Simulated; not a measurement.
Program: an electronic-structure code.

Input file:

```yaml
crystal:
  lattice:
    - [5.6991, 0.0, 0.0]
    - [-2.84955, 4.935565, 0.0]
    - [0.0, 0.0, 18.995525]
  atoms:
    - { symbol: W, position: [0.0, 0.0, 0.052644] }
    - { symbol: C, position: [0.3333333, 0.1666667, 0.1262984] }
    - { symbol: W, position: [-0.00032632, -0.00095168, 0.20233739] }
    - { symbol: C, position: [0.33429678, 0.16897691, 0.2760564] }
    - { symbol: W, position: [-0.00050703, -0.00405428, 0.35453769] }
    - { symbol: C, position: [0.32623144, 0.12722757, 0.42443206] }
    - { symbol: W, position: [0.0, 0.5, 0.052644] }
    - { symbol: C, position: [0.3333333, 0.6666667, 0.1262984] }
    - { symbol: W, position: [-0.00032688, 0.5006222, 0.20234136] }
    - { symbol: C, position: [0.33430808, 0.6653335, 0.27605694] }
    - { symbol: W, position: [-0.00051009, 0.50354934, 0.35454756] }
    - { symbol: C, position: [0.32623794, 0.69899331, 0.42443298] }
    - { symbol: W, position: [0.5, 0.0, 0.052644] }
    - { symbol: C, position: [0.8333333, 0.1666667, 0.1262984] }
    - { symbol: W, position: [0.49999859, 5.6e-07, 0.20171609] }
    - { symbol: C, position: [0.83378831, 0.16689514, 0.2732131] }
    - { symbol: W, position: [0.50909296, 0.00453231, 0.34955971] }
    - { symbol: C, position: [0.84961304, 0.17478509, 0.41289915] }
    - { symbol: W, position: [0.5, 0.5, 0.052644] }
    - { symbol: C, position: [0.8333333, 0.6666667, 0.1262984] }
    - { symbol: W, position: [0.49895661, 0.49947874, 0.20322634] }
    - { symbol: C, position: [0.82645066, 0.66321963, 0.27707718] }
    - { symbol: W, position: [0.49615526, 0.49808435, 0.36100307] }
    - { symbol: C, position: [0.83526275, 0.66765045, 0.41776078] }
    - { symbol: "N", position: [0.3928237, 0.9464038, 0.45930845] }
    - { symbol: H, position: [0.55852258, 1.02927736, 0.49248469] }
basis:
  ecutwfc: 420.0
kpoints:
  mp_grid: { grid: [3, 3, 1] }
hamiltonian:
  xc: pbe
  dispersion: d3bj
  pseudopotentials: { kind: paw, paw: { folder: soft_1 } }
scf:
  occupations: { method: gaussian, width: 0.1 }
  lower_state_search: "off"
  max_iter: 56
neb:
  images: 3
  f_tol: 0.05
  max_iterations: 8
  order_check: false
  spring: -5.0
  optimiser: fire
  constraints: [{ sites: [0, 1, 6, 7, 12, 13, 18, 19] }]
  final_atoms:
    - { symbol: W, position: [1.0e-08, -1.0e-08, 0.05264398] }
    - { symbol: C, position: [0.33333335, 0.16666667, 0.12629843] }
    - { symbol: W, position: [-0.00045689, -0.00091712, 0.20356024] }
    - { symbol: C, position: [0.3308714, 0.16913134, 0.27429461] }
    - { symbol: W, position: [-0.00025635, -0.00051492, 0.35988069] }
    - { symbol: C, position: [0.35549669, 0.14451204, 0.42327595] }
    - { symbol: W, position: [3.0e-08, 0.50000003, 0.05264398] }
    - { symbol: C, position: [0.33333337, 0.66666671, 0.12629843] }
    - { symbol: W, position: [-0.00045687, 0.50046023, 0.20356024] }
    - { symbol: C, position: [0.33087142, 0.66174009, 0.27429461] }
    - { symbol: W, position: [-0.00025633, 0.50025858, 0.35988069] }
    - { symbol: C, position: [0.35549671, 0.71098468, 0.42327595] }
    - { symbol: W, position: [0.49999999, 1.0e-08, 0.05264398] }
    - { symbol: C, position: [0.83333333, 0.16666669, 0.12629843] }
    - { symbol: W, position: [0.5000019, 9.6e-07, 0.20004465] }
    - { symbol: C, position: [0.83826093, 0.16913049, 0.2742934] }
    - { symbol: W, position: [0.50000258, 1.3e-06, 0.3430617] }
    - { symbol: C, position: [0.78902296, 0.1445115, 0.42327587] }
    - { symbol: W, position: [0.50000003, 0.50000003, 0.05264398] }
    - { symbol: C, position: [0.83333337, 0.66666671, 0.12629843] }
    - { symbol: W, position: [0.50092299, 0.50046151, 0.20356054] }
    - { symbol: C, position: [0.83333771, 0.66666888, 0.28123774] }
    - { symbol: W, position: [0.50051428, 0.50025715, 0.35988263] }
    - { symbol: C, position: [0.83334561, 0.66667283, 0.42821767] }
    - { symbol: "N", position: [0.50000383, 1.00000193, 0.44946739] }
    - { symbol: H, position: [0.83334553, 0.66667279, 0.48553671] }
```

Command:

```bash
$ dft run input.yaml --threads 4 --pin off --max-ram 10240MiB --backend cpu --events-out ev --progress --plain --runs-dir out
```

Question: What does the program answer?

Answer: The program refused the input.

```
Error: invalid value for `neb.spring`: must be finite and > 0; got -5 eV/Å²
```

Time and hardware: the PBE-D3(BJ) path search behind this (26 atoms in its input) lasted 0.03 s of wall time on 4 threads of Arm Neoverse V1. The host was shared, and the program was a development build.
